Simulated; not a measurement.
# WS2: response to strain, part 2 of 2

WS2 is deformed so: zz strain of -1 %. What stress and forces result, by LAPW, PAW and all-electron datasets made for the crystal?

DFT PBE; a database cell (COD). «Crystal datasets» are all-electron PAW datasets made for this crystal. Earlier steps stand in the parts before.

**4. Frozen-core PAW**

The input, input.yaml:

```yaml
crystal:
  lattice:
    - [1.5790003843, 0.9116362969, 6.1016967]
    - [-1.5790003843, 0.9116362969, 6.1016967]
    - [0.0, -1.8232725938, 6.1016967]
  atoms:
    - { symbol: W, position: [0.0, 0.0, 0.0] }
    - { symbol: S, position: [0.7503, 0.7503, 0.7503] }
    - { symbol: S, position: [0.581, 0.581, 0.581] }
kpoints:
  mp_grid: { grid: [13, 13, 13] }
scf:
  occupations: { method: fermi_dirac, width: 0.08 }
hamiltonian:
  xc: pbe
  pseudopotentials: { kind: paw }
output:
  forces: true
  stress: true
  eigenvalues: true
  efg: { contact_densities: true }
  write_density: true
  write_potential: true
  elf: true
  volumetric_format: npy
```

On the command line:

```console
$ dft run input.yaml --threads 1 --pin off --max-ram 4096MiB --backend cpu --events-out ev --progress --plain --runs-dir out
```

The program printed:

```text
basis.fft_grid_basis auto: the FFT boxes are laid along the combinations [[1, -1, 0], [0, 1, 0], [0, -1, 1]] of the cell's own vectors, 3.158, 6.368 and 3.158 Å long. The dense box has 24×45×24 points. Along the cell's own vectors, as sized, it would have 45×45×45, 3.52 times as many. Of the 6 symmetry operations that the crystal satisfies within crystal.symmetry.tolerance (time reversal apart; of a slab, those that keep its plane) the dense box along the cell's own vectors carries 6, and the one as laid loses 4 of those. basis.fft_grid_basis: typed keeps the cell's own vectors: state it where this run's energies or levels are differenced outside the engine with another run's, or held beside a run that keeps those vectors. Those combinations have planes normal to reciprocal vector 3, as the cell's own vectors have. Each planar average written beside output.write_density, output.write_potential has a row for each plane of the box: 24. The volumetric files lie along those combinations, not along the cell's own vectors: a cube or XSF file states them, and fields.json those of NumPy files.
W: output.efg is read without spin–orbit coupling, which moves field gradients at and beside such atoms by some per cent and up to a factor of two; PAW files take it under magnetization.noncollinear and magnetization.spin_orbit
Engine: dft
Pseudopotentials: kind: paw
Pseudopotential: W, paw, valence charge 14, recommended cutoff 420 eV (normal)
Pseudopotential: S, paw, valence charge 6, recommended cutoff 420 eV (normal)
Functional definition: PBE
  parameter kappa = 0.804
  parameter beta = 0.06672455060314922
  exchange = pbe_x(kappa = kappa, mu = beta*pi^2/3)
  correlation = pbe_c(beta = beta)
Crystal: 3 atoms, lattice volume = 52.699 Å³
Basis set: ecut = 420 eV, 999 PW (Γ), FFT grids on a1−a2, a2, −a2+a3, exchange–correlation on 48×90×48 points (8 copies of the dense FFT grid, shifted against one another)
Bands: 17, of which v1, the nominal top of the filled ones, is band 13 counted from 1 (12 counted from 0)
Symmetry: 6 space group operations
Space group: R3m (ITA 160), of the structure as read, at distance tolerance 3.7e-5 Å
k-points: 231 of 2197 (time reversal used)
Non-local potential: W, projectors of the file, l = 0: 3, l = 1: 2, l = 2: 2, l = 3: 1
Non-local potential: S, projectors of the file, l = 0: 2, l = 1: 2, l = 2: 2
PAW form: soft (Blöchl's): semilocal exchange-correlation on the pseudo side does not see the compensation charge
PAW one-centre angular grid: W, 590 points (default); XC on 64 Gauss nodes
PAW one-centre angular grid: S, 110 points (default); XC on 64 Gauss nodes
Initial density: superposition of atomic densities (neutral atoms: chi_scale 0, normalization atom), corrected by the library's trained network
Initial wavefunctions: pseudopotential atomic-orbital guess
Functional: x = pbe(κ = 0.804, μ = 0.2195149727645171), c = pbe(β = 0.06672455060314922)
SCF iter   1: F=—  HF=-12191.340188 eV  |F-HF|=—  |Δ(HF+E_count)|=         —  Δρ=5.23e-3  dr2=6.66e-3  ethr=1.77e-3  ⟨swp⟩=5.6  Hψ=22046  notcnv=0
preconditioner: auto → none  [insulator: Δε(μ)=1.030 eV  Ē_g=8.916 eV  σ=0.080 eV  W_gap=0.99  n_scr=16 (ndim 8)  ℏωp=21.7 eV  f_vac=0.015  D(μ)=0.00/eV (n_scr^D=0)  ε∞_Penn≈6.9]
SCF iter   2: F=—  HF=-12191.343737 eV  |F-HF|=—  |Δ(HF+E_count)|=   3.55e-3  Δρ=3.17e-3  dr2=6.98e-3  ethr=2.56e-5  ⟨swp⟩=2.0  Hψ=7494  notcnv=0
SCF iter   3: F=—  HF=-12191.344349 eV  |F-HF|=—  |Δ(HF+E_count)|=   6.12e-4  Δρ=2.22e-3  dr2=4.02e-3  ethr=2.56e-5  ⟨swp⟩=2.1  Hψ=5517  notcnv=0
SCF iter   4: F=—  HF=-12191.344604 eV  |F-HF|=—  |Δ(HF+E_count)|=   2.56e-4  Δρ=1.05e-3  dr2=4.73e-4  ethr=1.54e-5  ⟨swp⟩=2.2  Hψ=5100  notcnv=0
SCF iter   5: F=—  HF=-12191.344814 eV  |F-HF|=—  |Δ(HF+E_count)|=   2.10e-4  Δρ=3.45e-4  dr2=6.22e-5  ethr=1.82e-6  ⟨swp⟩=2.3  Hψ=5458  notcnv=0
SCF iter   6: F=—  HF=-12191.344811 eV  |F-HF|=—  |Δ(HF+E_count)|=   2.79e-6  Δρ=8.34e-5  dr2=2.14e-6  ethr=2.39e-7  ⟨swp⟩=2.2  Hψ=5509  notcnv=0
SCF iter   7: F=—  HF=-12191.344814 eV  |F-HF|=—  |Δ(HF+E_count)|=   2.46e-6  Δρ=1.99e-5  dr2=4.54e-7  ethr=8.25e-9  ⟨swp⟩=2.0  Hψ=6009  notcnv=0
SCF iter   8: F=-12191.344814 eV  HF=-12191.344814 eV  |F-HF|=1.41e-8  |Δ(HF+E_count)|=   8.16e-8  Δρ=5.66e-6  dr2=3.72e-8  ethr=3.85e-10  ⟨swp⟩=10.9  Hψ=30205  notcnv=0
SCF 1 converged in 8 iterations: F = -12191.344814 eV  dr2 = 3.72e-8
SCF converged after 8 iterations
Free energy (F): -12191.344814 eV
Harris-Foulkes:  -12191.344814 eV  (|F-HF|=1.41e-8)
Internal energy: -12191.344780 eV  (E = F + TS)
E sigma→0 (E₀):  -12191.344797 eV
Entropy (-TS):   -0.000034 eV (-0.011 meV/atom)
Fermi energy:    12.424508 eV
--- Per-component energies (eV) ---
  E_band       = -182.878493
  E_kinetic    = 668.603786
  E_local      = -1737.320823  (includes V_loc(G=0)·N_el)
  E_nonlocal   = 57.490520
  E_hartree    = 689.898374
  E_xc         = -463.034247
  E_vxc        = -416.211438  (∫ρ·V_xc dr)
  E_paw        = -9763.268675  (= ΣΔE_a)
  E_vpaw       = -135.229935  (= ΣTr[D̂ρ^β])
  E_aug_tail   = -0.000063  (compensation charges beyond the density's cutoff)
  E_ewald      = -1643.713652
  E_smearing   = -0.000034  (= −TS)
  E_closure    = 0.000000  (closes the sum)
  Σ components = -12191.344814   (vs F -12191.344814, Δ=0.00e0)
--- Forces (eV/Å), atoms counted from 1 ---
  atom   1  W     -0.00000000     0.00000000    -0.62388564
  atom   2  S      0.00000000    -0.00000000     0.82765787
  atom   3  S     -0.00000000     0.00000000    -0.20377484
  max |Σ_I F_I| component: 2.62e-6 eV/Å
--- Stress (GPa, compression-positive) ---
        5.646824       0.000000       0.000000
        0.000000       5.646824       0.000000
        0.000000       0.000000       8.188922
  P = ⅓ Tr σ = 6.4942 GPa (64.942 kbar)
--- PAW observables at the nuclei: V_zz in 10²¹ V/m², potentials from the cell's mean, atoms counted from 1 ---
  atom   1  W  V_zz =   -18.211748   η = 0.0000   by run symmetry: allowed
            electrostatic potential = -14806.300945 V   contact ρ = 8821991.011178 e/Å³
  atom   2  S  V_zz =    -5.219317   η = 0.0000   by run symmetry: allowed
            electrostatic potential = -1638.896629 V   contact ρ = 19770.151305 e/Å³
  atom   3  S  V_zz =    -4.449927   η = 0.0000   by run symmetry: allowed
            electrostatic potential = -1638.867428 V   contact ρ = 19770.689222 e/Å³
--- Band table (eV; the first three rows and the last of 231) ---
  k-point 0: bands = ["-62.6363", "-26.9474", "-26.7726", "-26.7726", "-3.8292", "-1.7523", "4.2010", "8.2746", "8.2746", "9.5465", "9.5465", "10.4313", "10.7779", "14.1083", "14.1083", "14.5036", "14.5036"]
  k-point 1: bands = ["-62.6352", "-26.9434", "-26.7942", "-26.7776", "-3.7264", "-1.7252", "4.3262", "8.0176", "8.3748", "9.1697", "9.3858", "10.5040", "10.8416", "14.0233", "14.2401", "14.2473", "14.4660"]
  k-point 2: bands = ["-62.6322", "-26.9325", "-26.8537", "-26.7914", "-3.4308", "-1.6470", "4.6721", "7.4035", "8.4659", "8.6467", "9.0105", "10.4303", "10.7842", "13.5736", "14.1683", "14.2742", "14.7859"]
  k-point 230: bands = ["-62.6352", "-26.9435", "-26.7942", "-26.7776", "-3.4955", "-2.1634", "5.3956", "7.9040", "8.0106", "8.3561", "9.4223", "9.6104", "11.8089", "14.1265", "14.2152", "14.2966", "14.4519"]
```

Run time: 20 s. Hardware: 1 thread of Intel Xeon Platinum 8488C (Sapphire Rapids), shared host; peak memory 0.6 GiB.

Result: pressure 6.49 GPa; gap on the k mesh 1.03 eV (an odd mesh misses the zone boundary); largest force 0.828 eV/Å; Vzz W1 -18.21 (η = 0.00), S2 -5.22 (η = 0.00), S3 -4.45 (η = 0.00) (10²¹ V/m²).

The fields are shown in the conventional cell of this run's space group, carried over from its grid by interpolation.

Density in a lattice plane of the grid's cell (edges 3.16 and 18.31 Å, at 0.000 of the third edge), which holds W and S.

Ten even steps from ' ' (-0.02 e/Å³) to '@' (4.38 e/Å³):
```
::..........
      ..    
            
....      ..
  ::..  ..::
......  ....
    ......  
..::..  ..::
::::      ::
            
            
    ......  
    ......  
      ..    
    ......  
            
            
      ..    
::..........
%%@@..  ..@@
```
Columns run along the first of these edges and rows up along the second, over one cell in 6 and 20 even steps from the bottom left corner. Atoms in the plane (fractional): W at (0.00, 0.00), S at (0.00, 0.75), S at (0.00, 0.58).

ELF in the same plane.

Ten even steps from '0' (0.00) to '9' (0.94):
```
425652
127873
001310
994049
067176
663136
332323
177177
996069
410001
016861
027872
432223
222322
027872
004640
001110
127872
425752
072327
```
Columns run along the first of these edges and rows up along the second, over one cell in 6 and 20 even steps from the bottom left corner. Atoms in the plane (fractional): W at (0.00, 0.00), S at (0.00, 0.75), S at (0.00, 0.58).

Both are smooth fields of the valence electrons: close to the nuclei they are not physical.

Maxima of ELF outside the ion cores: 0.95 beside S, off the lines to its neighbours, 0.9 Å from S; 0.87 on the S–W line, 0.8 Å from S; 0.87 in the shell around S, 0.7 Å from S.

**5. All-electron PAW on datasets made for the crystal**

Edit input.yaml of step 4 so:

```diff
@@ -15,3 +15,3 @@
   xc: pbe
-  pseudopotentials: { kind: paw }
+  pseudopotentials: { kind: all_electron, datasets: crystal }
 output:
@@ -21,5 +21 @@
   efg: { contact_densities: true }
-  write_density: true
-  write_potential: true
-  elf: true
-  volumetric_format: npy
```

On the command line:

```console
$ dft run input.yaml --threads 1 --pin off --max-ram 4096MiB --backend cpu --events-out ev --progress --plain --runs-dir out
```

The program printed (excerpt; [...] marks lines left out):

```text
[...]
band count auto-derived: 19 (N_el = 26.0; filled up to band 13; 17 by the electrons, moments and atoms)
W: output.efg is read without spin–orbit coupling, which moves field gradients at and beside such atoms by some per cent and up to a factor of two; PAW files take it under magnetization.noncollinear and magnetization.spin_orbit
[...]
[... 1 set-up line as earlier in the session ...]
Pseudopotential: W, paw, valence charge 28, recommended cutoff 300 eV (normal), Koelling and Harmon's equation, gaussian nucleus
Pseudopotential: S, paw, valence charge 6, recommended cutoff 300 eV (normal), Koelling and Harmon's equation, gaussian nucleus
[... 1 set-up line as earlier in the session ...]
[...]
Crystal: 3 atoms, lattice volume = 52.699 Å³
Basis set: ecut = 300 eV, 617 PW (Γ), FFT grids on a1−a3, a2−a3, a3, exchange–correlation on 36×36×72 points (8 copies of the dense FFT grid, shifted against one another)
[...]
        0.000000       5.701538       0.000000
        0.000000       0.000000       8.221777
  P = ⅓ Tr σ = 6.5416 GPa (65.416 kbar)
  It holds what live shells' own plane waves past their cutoff add
--- PAW observables at the nuclei: V_zz in 10²¹ V/m², potentials from the cell's mean, atoms counted from 1 ---
  atom   1  W  V_zz =   -17.790500   η = 0.0000   by run symmetry: allowed
            electrostatic potential = -14806.243902 V   contact ρ = 8817653.298205 e/Å³
  atom   2  S  V_zz =    -5.224971   η = 0.0000   by run symmetry: allowed
            electrostatic potential = -1638.759133 V   contact ρ = 19788.224184 e/Å³
  atom   3  S  V_zz =    -4.458057   η = 0.0000   by run symmetry: allowed
            electrostatic potential = -1638.744253 V   contact ρ = 19788.761607 e/Å³
--- Band table (eV; the first three rows and the last of 231) ---
  k-point 0: bands = ["-60.0227", "-24.3405", "-24.1645", "-24.1645", "-1.2133", "0.8627", "6.8115", "10.8903", "10.8903", "12.1622", "12.1622", "13.0421", "13.3898", "16.7208", "16.7208", "17.1155", "17.1155"]
[...]
```

It took 88 s on 1 thread of Intel Xeon Platinum 8488C (Sapphire Rapids), shared host; peak memory 2.3 GiB.

Read from it: pressure 6.54 GPa; gap on the k mesh 1.03 eV (an odd mesh misses the zone boundary); largest force 0.831 eV/Å; Vzz W1 -17.79 (η = 0.00), S2 -5.22 (η = 0.00), S3 -4.46 (η = 0.00) (10²¹ V/m²).

**6. Side by side**

Stress (GPa, compression positive):

```tsv
method	xx	yy	zz	yz	xz	xy
LAPW	5.70	5.70	8.22	0.00	0.00	0.00
PAW	5.65	5.65	8.19	0.00	0.00	0.00
crystal datasets	5.70	5.70	8.22	0.00	0.00	0.00
```

Forces (eV/Å):

```tsv
atom	LAPW x	LAPW y	LAPW z	PAW x	PAW y	PAW z	crystal datasets x	crystal datasets y	crystal datasets z
W1	0.000	0.000	-0.624	0.000	0.000	-0.624	0.000	0.000	-0.624
S2	0.000	0.000	0.830	0.000	0.000	0.828	0.000	0.000	0.831
S3	0.000	0.000	-0.207	0.000	0.000	-0.204	0.000	0.000	-0.207
```

```
          method  pressure (GPa)  gap on the k mesh (eV)  largest force (eV/Å)  Vzz W1 (10²¹ V/m²)  Vzz S2 (10²¹ V/m²)  Vzz S3 (10²¹ V/m²)  SCF cycles, all passes
            LAPW            6.54                    1.03                 0.830                   –                   –                   –                      10
             PAW            6.49                    1.03                 0.828              -18.21               -5.22               -4.45                       8
crystal datasets            6.54                    1.03                 0.831              -17.79               -5.22               -4.46                      11
```

**7. Summary of results**

This closing draws on all 2 parts.

```
                                 quantity                                           value
                                 pressure  LAPW 6.54, PAW 6.49, crystal datasets 6.54 GPa
largest shear or deviatoric stress (LAPW)                                        1.68 GPa
```

In words: The largest part of the stress beyond the pressure is 1.68 GPa in size, in the zz component; the atoms are carried along and not relaxed. No run of the undeformed cell stands beside it, so the pressure holds what the given cell had before the change. PAW: stress within 0.06 GPa of LAPW, forces within 3 meV/Å. Crystal datasets: stress within 0.01 GPa of LAPW, forces within 1 meV/Å. Spin-orbit coupling is left out, though the cell holds W; in elements this heavy it can shift bands and gaps by tenths of an eV.
